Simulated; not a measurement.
# C₂H₆Cl₂OZr: single points with varied inputs

How do the results and run time of C₂H₆Cl₂OZr respond when the settings are drawn wide?

The runs use an electronic-structure code, Gaussian basis; the settings change from run to run.

### Step 1. The molecule

An earlier PBE0-D4 in a triple-zeta def2 set relaxation fixed the geometry. Zr takes a core potential in def2 sets; no spin-orbit term is included.

12 atoms, charge 0, spin multiplicity 1.

Atoms are counted from 1 here; the program's logs count them from 0.

Bond lengths: C1–O2 1.395 Å, C1–H7 1.093 Å, C1–H8 1.093 Å, C1–H9 1.093 Å, O2–Zr3 1.879 Å, Zr3–C4 2.198 Å, Zr3–Cl5 2.356 Å, Zr3–Cl6 2.356 Å, C4–H10 1.096 Å, C4–H11 1.096 Å, C4–H12 1.096 Å. Angles: O2–C1–H7 109.8°, O2–C1–H8 110.1°, O2–C1–H9 110.1°, H7–C1–H8 108.9°, H7–C1–H9 108.9°, H8–C1–H9 109.0°, C1–O2–Zr3 174.7°, O2–Zr3–C4 104.0°, O2–Zr3–Cl5 111.6°, O2–Zr3–Cl6 111.5°, C4–Zr3–Cl5 106.9°, C4–Zr3–Cl6 106.9°, Cl5–Zr3–Cl6 115.1°, Zr3–C4–H10 111.1°, Zr3–C4–H11 110.2°, Zr3–C4–H12 111.1°, H10–C4–H11 108.1°, H10–C4–H12 108.1° and more.

### Step 2. RPBE/x2c-TZVPPall

Set apart from the defaults: atoms shaken by 0.08 Å.

Contents of in.yaml:

```yaml
crystal:
  periodic: [false, false, false]
  atoms:
    - {symbol: C, position_ang: [-2.423000, 0.889257, -0.425807]}
    - {symbol: O, position_ang: [-0.919388, 0.705120, -0.015434]}
    - {symbol: Zr, position_ang: [0.970050, 0.608201, 0.371630]}
    - {symbol: C, position_ang: [1.481676, -1.582298, -0.025290]}
    - {symbol: Cl, position_ang: [2.557500, 1.820856, -1.192464]}
    - {symbol: Cl, position_ang: [1.137705, 0.872709, 2.668775]}
    - {symbol: H, position_ang: [-2.583831, 0.025286, -1.100153]}
    - {symbol: H, position_ang: [-2.314043, 1.768770, -0.937589]}
    - {symbol: H, position_ang: [-2.810678, 0.760307, 0.592249]}
    - {symbol: H, position_ang: [1.262293, -1.861093, -1.115618]}
    - {symbol: H, position_ang: [2.555862, -1.629611, 0.332043]}
    - {symbol: H, position_ang: [0.953073, -2.195231, 0.453479]}
basis:
  gaussian: {orbitals: x2c-TZVPPall}
hamiltonian: {xc: {name: RPBE}}
output: {forces: true}
```

The run is started by

```sh
> dft run in.yaml --threads 2 --pin off --events-out ev --progress --plain --max-ram 31744MiB --backend cuda --devices 0, --max-vram 18GiB
```

The program printed:

```text
Functional definition: RPBE
  name "RPBE"
  cite "Hammer, Hansen & Nørskov, Phys. Rev. B 59, 7413 (1999) doi:10.1103/PhysRevB.59.7413"
  cite "Perdew, Burke & Ernzerhof, Phys. Rev. Lett. 77, 3865 (1996) doi:10.1103/PhysRevLett.77.3865"
  parameter kappa = 0.804
  parameter beta = 0.06672455060314922
  exchange = rpbe_x(kappa = kappa, mu = beta*pi^2/3)
  correlation = pbe_c(beta = beta)
1998 factors; their error is unknown
mean field evaluation 1: about -127245.2829 eV, gradient 9.4e1 eV
mean field evaluation 2: about -127011.2507 eV, gradient 3.2e2 eV
mean field evaluation 4: about -127258.9243 eV, gradient 5.1e1 eV
mean field evaluation 8: about -127264.3212 eV, gradient 1.0e0 eV
mean field evaluation 16: about -127264.2924 eV, gradient 4.9e-3 eV
mean field -127264.29236052 eV, -4676.8764814134 hartree, gradient 1.9e-5 eV, S^2 0.000000; 0 other end points of the search recorded, 0 dependent functions left out
the calculation of the forces begins
reference -127264.29243643 eV, -4676.8764842031 hartree; 50, 50 occupied and 290, 290 virtual orbitals, 1998 factors
Total energy: -127264.29243643 eV, -4676.8764842031 hartree
Relativity: scalar
Atom 0 at    -2.423000     0.889257    -0.425807 Å, force     3.578425    -3.607010     1.909400 eV/Å
Atom 1 at    -0.919388     0.705120    -0.015434 Å, force     0.042147    -0.035079    -0.501560 eV/Å
Atom 2 at     0.970050     0.608201     0.371630 Å, force    -0.477593    -0.146071    -1.966122 eV/Å
Atom 3 at     1.481676    -1.582298    -0.025290 Å, force     4.144362     5.415742    -4.479112 eV/Å
Atom 4 at     2.557500     1.820856    -1.192464 Å, force    -0.872297    -0.529374     0.862115 eV/Å
Atom 5 at     1.137705     0.872709     2.668775 Å, force     0.196129     0.120872     0.779943 eV/Å
Atom 6 at    -2.583831     0.025286    -1.100153 Å, force    -0.446483     0.352102     0.299127 eV/Å
Atom 7 at    -2.314043     1.768770    -0.937589 Å, force    -0.891719     2.674069    -1.035484 eV/Å
Atom 8 at    -2.810678     0.760307     0.592249 Å, force    -1.046976     0.620304    -0.584132 eV/Å
Atom 9 at     1.262293    -1.861093    -1.115618 Å, force     0.938706     0.550223     0.939344 eV/Å
Atom 10 at     2.555862    -1.629611     0.332043 Å, force    -0.693542    -0.230626    -0.794897 eV/Å
Atom 11 at     0.953073    -2.195231     0.453479 Å, force    -4.471160    -5.185154     4.571377 eV/Å
Dipole moment:    -0.865758    -0.152472    -0.072481 e Å
```

Run time: 3.6 s. Hardware: 1 × H100 (card shared with other runs) with 2 threads, shared host; peak host memory 0.89 GiB.

Largest force 8.233 eV/Å, dipole 4.24 D.

### Step 3. SPW92/def2-SVPD

This run has relativity set to none, high accuracy.

Contents of in.yaml:

```yaml
crystal:
  periodic: [false, false, false]
  atoms:
    - {symbol: C, position_ang: [-2.189195, 0.865497, -0.407330]}
    - {symbol: O, position_ang: [-0.850506, 0.644621, -0.081609]}
    - {symbol: Zr, position_ang: [0.959694, 0.512416, 0.404666]}
    - {symbol: C, position_ang: [1.462614, -1.591851, 0.014609]}
    - {symbol: Cl, position_ang: [2.330855, 1.817381, -0.998534]}
    - {symbol: Cl, position_ang: [1.263519, 0.872233, 2.713292]}
    - {symbol: H, position_ang: [-2.565721, 0.035459, -1.011026]}
    - {symbol: H, position_ang: [-2.289542, 1.792402, -0.978488]}
    - {symbol: H, position_ang: [-2.789296, 0.942204, 0.503387]}
    - {symbol: H, position_ang: [1.310965, -1.845016, -1.040526]}
    - {symbol: H, position_ang: [2.513520, -1.781326, 0.263015]}
    - {symbol: H, position_ang: [0.843093, -2.264030, 0.618544]}
basis:
  gaussian: {orbitals: def2-SVPD}
hamiltonian: {xc: {name: SPW92}, pseudopotentials: {relativity: none}}
accuracy: high
output: {forces: true}
```

The run is started by

```sh
> dft run in.yaml --threads 2 --pin off --events-out ev --progress --plain --max-ram 31744MiB --backend cpu
```

The program printed:

```text
Functional definition: SPW92
  name "SPW92"
  cite "Dirac, Proc. Camb. Phil. Soc. 26, 376 (1930) doi:10.1017/S0305004100016108"
  cite "Slater, Phys. Rev. 81, 385 (1951) doi:10.1103/PhysRev.81.385"
  cite "Perdew & Wang, Phys. Rev. B 45, 13244 (1992) doi:10.1103/PhysRevB.45.13244"
  exchange = slater_x
  correlation = pw_c
3943 factors; integrals over basis functions are off by at most 4.0e-9 eV
mean field evaluation 1: about -30403.8321 eV, gradient 8.7e1 eV
mean field evaluation 2: about -30247.2054 eV, gradient 2.6e2 eV
mean field evaluation 4: about -30418.8068 eV, gradient 3.3e1 eV
mean field evaluation 8: about -30421.1419 eV, gradient 5.3e-1 eV
mean field evaluation 16: about -30421.1392 eV, gradient 6.0e-5 eV
mean field -30421.13922118 eV, -1117.9562461897 hartree, gradient 2.8e-8 eV, S^2 0.000000; 0 other end points of the search recorded, 0 dependent functions left out
the calculation of the forces begins
reference -30421.13922767 eV, -1117.9562464279 hartree; 36, 36 occupied and 163, 163 virtual orbitals, 3943 factors
Total energy: -30421.13922767 eV, -1117.9562464279 hartree
Atom 0 at    -2.189195     0.865497    -0.407330 Å, force     0.864916    -0.141754     0.211060 eV/Å
Atom 1 at    -0.850506     0.644621    -0.081609 Å, force    -0.358513     0.024805    -0.096152 eV/Å
Atom 2 at     0.959694     0.512416     0.404666 Å, force     0.247505    -0.083023     0.050343 eV/Å
Atom 3 at     1.462614    -1.591851     0.014609 Å, force    -0.182980     0.740075     0.135116 eV/Å
Atom 4 at     2.330855     1.817381    -0.998534 Å, force    -0.069539    -0.085029     0.057567 eV/Å
Atom 5 at     1.263519     0.872233     2.713292 Å, force    -0.020579    -0.041063    -0.115321 eV/Å
Atom 6 at    -2.565721     0.035459    -1.011026 Å, force    -0.208841    -0.445458    -0.325163 eV/Å
Atom 7 at    -2.289542     1.792402    -0.978488 Å, force    -0.057324     0.498075    -0.309100 eV/Å
Atom 8 at    -2.789296     0.942204     0.503387 Å, force    -0.328140     0.042384     0.489122 eV/Å
Atom 9 at     1.310965    -1.845016    -1.040526 Å, force    -0.087085    -0.114960    -0.535343 eV/Å
Atom 10 at     2.513520    -1.781326     0.263015 Å, force     0.525463    -0.066574     0.130985 eV/Å
Atom 11 at     0.843093    -2.264030     0.618544 Å, force    -0.324884    -0.327478     0.306887 eV/Å
Dipole moment:    -0.633929    -0.189159    -0.229902 e Å
```

It took 15 s on 2 threads, shared host; peak memory 1.1 GiB.

Largest force 0.902 eV/Å, dipole 3.36 D.

### Step 4. RPA/def2-mTZVPP

This run has relativity set to none.

Changes to in.yaml since step 3:

```diff
@@ -16,5 +16,4 @@
 basis:
-  gaussian: {orbitals: def2-SVPD}
-hamiltonian: {xc: {name: SPW92}, pseudopotentials: {relativity: none}}
-accuracy: high
-output: {forces: true}
+  gaussian: {orbitals: def2-mTZVPP}
+hamiltonian: {xc: {name: HF}, pseudopotentials: {relativity: none}}
+correlation: {method: rpa}
```

Same command.

The program printed:

```text
Functional definition: HF
  name "HF"
  cite "Fock, Z. Phys. 61, 126 (1930) doi:10.1007/BF01340294"
  parent pbe
  exchange = exact_x
  correlation = 0
1731 factors; integrals over basis functions are off by at most 1.1e-3 eV
mean field evaluation 1: about -30469.3158 eV, gradient 4.8e1 eV
mean field evaluation 2: about -30469.3209 eV, gradient 4.8e1 eV
mean field evaluation 4: about -30474.3663 eV, gradient 5.2e0 eV
mean field evaluation 8: about -30474.4452 eV, gradient 4.7e-1 eV
mean field -30474.44664971 eV, -1119.9152580548 hartree, gradient 9.6e-6 eV, S^2 0.000000; 0 other end points of the search recorded, 0 dependent functions left out
13 core orbitals not correlated: weight in the atoms' cores, before any rotation towards them, 1.000 or more for the frozen orbitals, at most 0.000 for the correlated occupied ones
reference -30474.44664971 eV, -1119.9152580548 hartree; 23, 23 occupied and 143, 143 virtual orbitals, 1731 factors
Total energy: -30507.59785533 eV, -1121.1335423909 hartree
```

It took 6 s on 2 threads, shared host.

### Step 5. PBE0/def2-TZVP

Set apart from the defaults: D3(BJ) with three-body dispersion.

Changes to in.yaml since step 4:

```diff
@@ -16,4 +16,4 @@
 basis:
-  gaussian: {orbitals: def2-mTZVPP}
-hamiltonian: {xc: {name: HF}, pseudopotentials: {relativity: none}}
-correlation: {method: rpa}
+  gaussian: {orbitals: def2-TZVP}
+hamiltonian: {xc: {name: PBE0}, dispersion: d3bjatm}
+output: {forces: true}
```

Same command.

The program printed:

```text
Functional definition: PBE0
  name "PBE0"
  cite "Adamo & Barone, J. Chem. Phys. 110, 6158 (1999) doi:10.1063/1.478522"
  cite "Perdew, Burke & Ernzerhof, Phys. Rev. Lett. 77, 3865 (1996) doi:10.1103/PhysRevLett.77.3865"
  parent pbe
  parameter a = 0.25
  parameter kappa = 0.804
  parameter beta = 0.06672455060314922
  exchange = (1 - a)*pbe_x(kappa = kappa, mu = beta*pi^2/3) + a*exact_x
  correlation = pbe_c(beta = beta)
1710 factors; their error is unknown
mean field evaluation 1: about -30527.3468 eV, gradient 7.8e1 eV
mean field evaluation 2: about -30475.0591 eV, gradient 1.8e2 eV
mean field evaluation 4: about -30539.5092 eV, gradient 1.4e1 eV
mean field evaluation 8: about -30539.8757 eV, gradient 1.1e-1 eV
mean field evaluation 16: about -30539.9668 eV, gradient 3.2e-3 eV
mean field -30539.96682858 eV, -1122.3230802172 hartree, gradient 3.9e-5 eV, S^2 0.000000; 0 other end points of the search recorded, 0 dependent functions left out
the calculation of the forces begins
reference -30539.96687916 eV, -1122.3230820761 hartree; 36, 36 occupied and 207, 207 virtual orbitals, 1710 factors
Total energy: -30540.24009211 eV, -1122.3331224669 hartree
Atom 0 at    -2.189195     0.865497    -0.407330 Å, force    -0.003378     0.000159    -0.000566 eV/Å
Atom 1 at    -0.850506     0.644621    -0.081609 Å, force    -0.012244     0.000231    -0.003672 eV/Å
Atom 2 at     0.959694     0.512416     0.404666 Å, force     0.002350     0.002597     0.001554 eV/Å
Atom 3 at     1.462614    -1.591851     0.014609 Å, force     0.002904    -0.008790    -0.002215 eV/Å
Atom 4 at     2.330855     1.817381    -0.998534 Å, force     0.002925     0.000958    -0.001577 eV/Å
Atom 5 at     1.263519     0.872233     2.713292 Å, force     0.001210    -0.000593     0.003463 eV/Å
Atom 6 at    -2.565721     0.035459    -1.011026 Å, force     0.002120     0.002364     0.003068 eV/Å
Atom 7 at    -2.289542     1.792402    -0.978488 Å, force     0.001808    -0.003905     0.001606 eV/Å
Atom 8 at    -2.789296     0.942204     0.503387 Å, force     0.003668     0.000722    -0.002826 eV/Å
Atom 9 at     1.310965    -1.845016    -1.040526 Å, force     0.000052     0.001800     0.002347 eV/Å
Atom 10 at     2.513520    -1.781326     0.263015 Å, force    -0.002487     0.001947    -0.000063 eV/Å
Atom 11 at     0.843093    -2.264030     0.618544 Å, force     0.001074     0.002511    -0.001119 eV/Å
Dipole moment:    -0.608158    -0.176162    -0.219172 e Å
```

Wall time 8.5 s (2 threads, shared host); peak memory 0.85 GiB.

Largest force 0.013 eV/Å, dipole 3.22 D.

### Step 6. B3LYP5/def2-TZVP

Options: a point charge of 2.00 e beside it.

Changes to in.yaml since step 5:

```diff
@@ -16,4 +16,3 @@
 basis:
-  gaussian: {orbitals: def2-TZVP}
-hamiltonian: {xc: {name: PBE0}, dispersion: d3bjatm}
-output: {forces: true}
+  gaussian: {orbitals: def2-TZVP, point_charges: [{charge: 2.00, position_ang: [6.723, -0.758, -0.512]}]}
+hamiltonian: {xc: {name: B3LYP5}}
```

Launched as before.

The program printed:

```text
Functional definition: B3LYP5
  name "B3LYP5"
  cite "Stephens, Devlin, Chabalowski & Frisch, J. Phys. Chem. 98, 11623 (1994) doi:10.1021/j100096a001"
  cite "Becke, Phys. Rev. A 38, 3098 (1988) doi:10.1103/PhysRevA.38.3098"
  cite "Lee, Yang & Parr, Phys. Rev. B 37, 785 (1988) doi:10.1103/PhysRevB.37.785"
  cite "Vosko, Wilk & Nusair, Can. J. Phys. 58, 1200 (1980) doi:10.1139/p80-159"
  parameter a0 = 0.2
  parameter ax = 0.72
  parameter ac = 0.81
  exchange = (1 - a0 - ax)*slater_x + ax*b88_x + a0*exact_x
  correlation = (1 - ac)*vwn5_c + ac*lyp_c
1656 factors; their error is unknown
mean field evaluation 1: about -30532.9571 eV, gradient 8.5e1 eV
mean field evaluation 2: about -30447.1209 eV, gradient 2.2e2 eV
mean field evaluation 4: about -30547.2698 eV, gradient 2.0e1 eV
mean field evaluation 8: about -30548.0528 eV, gradient 2.1e-1 eV
mean field evaluation 16: about -30548.1185 eV, gradient 2.3e-4 eV
mean field -30548.11848645 eV, -1122.6226481187 hartree, gradient 7.2e-5 eV, S^2 0.000000; 0 other end points of the search recorded, 0 dependent functions left out
reference -30548.11884155 eV, -1122.6226611683 hartree; 36, 36 occupied and 207, 207 virtual orbitals, 1656 factors
Total energy: -30548.11884155 eV, -1122.6226611683 hartree
```

Wall time 6 s (2 threads, shared host).

### Step 7. B97M-V/def2-mTZVP

Set apart from the defaults: high accuracy.

Changes to in.yaml since step 6:

```diff
@@ -16,3 +16,4 @@
 basis:
-  gaussian: {orbitals: def2-TZVP, point_charges: [{charge: 2.00, position_ang: [6.723, -0.758, -0.512]}]}
-hamiltonian: {xc: {name: B3LYP5}}
+  gaussian: {orbitals: def2-mTZVP}
+hamiltonian: {xc: {name: B97M-V}}
+accuracy: high
```

The command is unchanged.

The program printed:

```text
Functional definition: B97M-V
  name "B97M-V"
  cite "Mardirossian & Head-Gordon, J. Chem. Phys. 142, 074111 (2015) doi:10.1063/1.4907719"
  cite "Becke, J. Chem. Phys. 107, 8554 (1997) doi:10.1063/1.475007"
  cite "Vydrov & Van Voorhis, J. Chem. Phys. 133, 244103 (2010) doi:10.1063/1.3521275"
  # Of w^i u^j: cxij and so on, Table III.
  parameter cx00 = 1.000
  parameter cx01 = 1.308
  parameter cx02 = 1.901
  parameter cx10 = 0.416
  parameter cx11 = 3.070
  parameter css00 = 1.000
  parameter css02 = -1.855
  parameter css10 = -5.668
  parameter css32 = -20.497
  parameter css42 = -20.364
  parameter cos00 = 1.000
  parameter cos01 = 1.573
  parameter cos03 = -6.298
  parameter cos10 = 2.535
  parameter cos32 = -6.427
  parameter b = 6.0
  parameter c = 0.01
  gx(w, u) = cx00 + cx01*u + cx02*u^2 + (cx10 + cx11*u)*w
  gss(w, u) = css00 + css02*u^2 + css10*w + (css32*w^3 + css42*w^4)*u^2
  gos(w, u) = cos00 + cos01*u + cos03*u^3 + cos10*w + cos32*w^3*u^2
  exchange = spin_sum(e_x_unif_s*gx(b97_w, b97_u_x))
  correlation = spin_sum(e_c_pw_mod_same_spin*gss(b97_w, b97_u_same))
      + integral(e_c_pw_mod_opposite_spin*gos(b97_w_opposite, b97_u_opposite)) + vv10(b, c)
3210 factors; integrals over basis functions are off by at most 6.8e-8 eV
mean field evaluation 1: about -30530.5763 eV, gradient 8.4e1 eV
mean field evaluation 2: about -30396.6840 eV, gradient 2.5e2 eV
mean field evaluation 4: about -30544.5581 eV, gradient 2.5e1 eV
mean field evaluation 8: about -30545.9516 eV, gradient 2.4e-1 eV
mean field evaluation 16: about -30545.9574 eV, gradient 4.3e-5 eV
mean field -30545.95739377 eV, -1122.5432294276 hartree, gradient 1.3e-8 eV, S^2 0.000000; 0 other end points of the search recorded, 0 dependent functions left out
reference -30545.95740551 eV, -1122.5432298588 hartree; 36, 36 occupied and 121, 121 virtual orbitals, 3210 factors
Total energy: -30545.95740551 eV, -1122.5432298588 hartree
```

Wall time 67 s (2 threads, shared host); peak memory 1.2 GiB.

### Step 8. revPBE/ANO-RCC-VTZP

This run has multiplicity 3, coordinates scaled by 1.05.

Contents of in.yaml:

```yaml
crystal:
  periodic: [false, false, false]
  atoms:
    - {symbol: C, position_ang: [-2.298654, 0.908772, -0.427696]}
    - {symbol: O, position_ang: [-0.893031, 0.676852, -0.085689]}
    - {symbol: Zr, position_ang: [1.007679, 0.538037, 0.424899]}
    - {symbol: C, position_ang: [1.535744, -1.671444, 0.015340]}
    - {symbol: Cl, position_ang: [2.447398, 1.908250, -1.048461]}
    - {symbol: Cl, position_ang: [1.326695, 0.915844, 2.848957]}
    - {symbol: H, position_ang: [-2.694007, 0.037232, -1.061578]}
    - {symbol: H, position_ang: [-2.404019, 1.882022, -1.027412]}
    - {symbol: H, position_ang: [-2.928761, 0.989314, 0.528556]}
    - {symbol: H, position_ang: [1.376513, -1.937267, -1.092553]}
    - {symbol: H, position_ang: [2.639196, -1.870393, 0.276166]}
    - {symbol: H, position_ang: [0.885247, -2.377231, 0.649471]}
basis:
  gaussian: {orbitals: ANO-RCC-VTZP}
magnetization: {spin_polarized: true, initial_magnetization: 2}
hamiltonian: {xc: {name: revPBE}}
output: {forces: true}
```

Same command.

The program printed:

```text
Functional definition: revPBE
  name "revPBE"
  cite "Zhang & Yang, Phys. Rev. Lett. 80, 890 (1998) doi:10.1103/PhysRevLett.80.890"
  cite "Perdew, Burke & Ernzerhof, Phys. Rev. Lett. 77, 3865 (1996) doi:10.1103/PhysRevLett.77.3865"
  parameter kappa = 1.245
  parameter beta = 0.06672455060314922
  exchange = pbe_x(kappa = kappa, mu = beta*pi^2/3)
  correlation = pbe_c(beta = beta)
2215 factors; their error is unknown
mean field evaluation 1: about -127234.9307 eV, gradient 6.3e1 eV
mean field evaluation 2: about -127053.1039 eV, gradient 1.7e2 eV
mean field evaluation 4: about -127240.2068 eV, gradient 5.4e1 eV
mean field evaluation 8: about -127254.3728 eV, gradient 5.1e0 eV
mean field evaluation 16: about -127251.4289 eV, gradient 1.9e1 eV
mean field evaluation 32: about -127254.5068 eV, gradient 1.7e-5 eV
mean field evaluation 64: about -127254.4983 eV, gradient 2.4e-1 eV
mean field evaluation 96: about -127253.8017 eV, gradient 3.7e0 eV
mean field evaluation 128: about -127254.3564 eV, gradient 1.9e0 eV
mean field -127254.50677313 eV, -4676.5168677099 hartree, gradient 3.0e-6 eV, S^2 2.005154; 10 other end points of the search recorded, 0 dependent functions left out
the calculation of the forces begins
reference -127254.50690425 eV, -4676.5168725284 hartree; 51, 49 occupied and 259, 261 virtual orbitals, 2215 factors
Total energy: -127254.50690425 eV, -4676.5168725284 hartree
Relativity: scalar
Atom 0 at    -2.298654     0.908772    -0.427696 Å, force     0.184588     0.053903     0.113094 eV/Å
Atom 1 at    -0.893031     0.676852    -0.085689 Å, force    -0.652438     0.051744    -0.189275 eV/Å
Atom 2 at     1.007679     0.538037     0.424899 Å, force    -1.251109     1.537279     0.036808 eV/Å
Atom 3 at     1.535744    -1.671444     0.015340 Å, force     0.930951    -4.012193    -0.746357 eV/Å
Atom 4 at     2.447398     1.908250    -1.048461 Å, force    -0.087741    -0.215011     0.292840 eV/Å
Atom 5 at     1.326695     0.915844     2.848957 Å, force     0.102003    -0.054790    -0.362272 eV/Å
Atom 6 at    -2.694007     0.037232    -1.061578 Å, force     0.521081     0.961366     0.719790 eV/Å
Atom 7 at    -2.404019     1.882022    -1.027412 Å, force     0.204276    -1.140702     0.675146 eV/Å
Atom 8 at    -2.928761     0.989314     0.528556 Å, force     0.784355    -0.123192    -1.073398 eV/Å
Atom 9 at     1.376513    -1.937267    -1.092553 Å, force     0.036329     0.827090     1.071601 eV/Å
Atom 10 at     2.639196    -1.870393     0.276166 Å, force    -1.231873     0.913424    -0.116322 eV/Å
Atom 11 at     0.885247    -2.377231     0.649471 Å, force     0.459578     1.201081    -0.421655 eV/Å
Dipole moment:    -0.549607    -0.869985    -0.382882 e Å
```

Run time: 3.1 min. Hardware: 2 threads, shared host; peak memory 2.5 GiB.

Largest force 4.186 eV/Å, dipole 5.27 D, ⟨S²⟩ 2.005.

[end of part 1 of 2]

Hardware used for the timed runs behind this: 2 threads (processor not recorded), plus one NVIDIA H100 GPU for one of the runs. Some GPUs were shared, and the program was a development build.
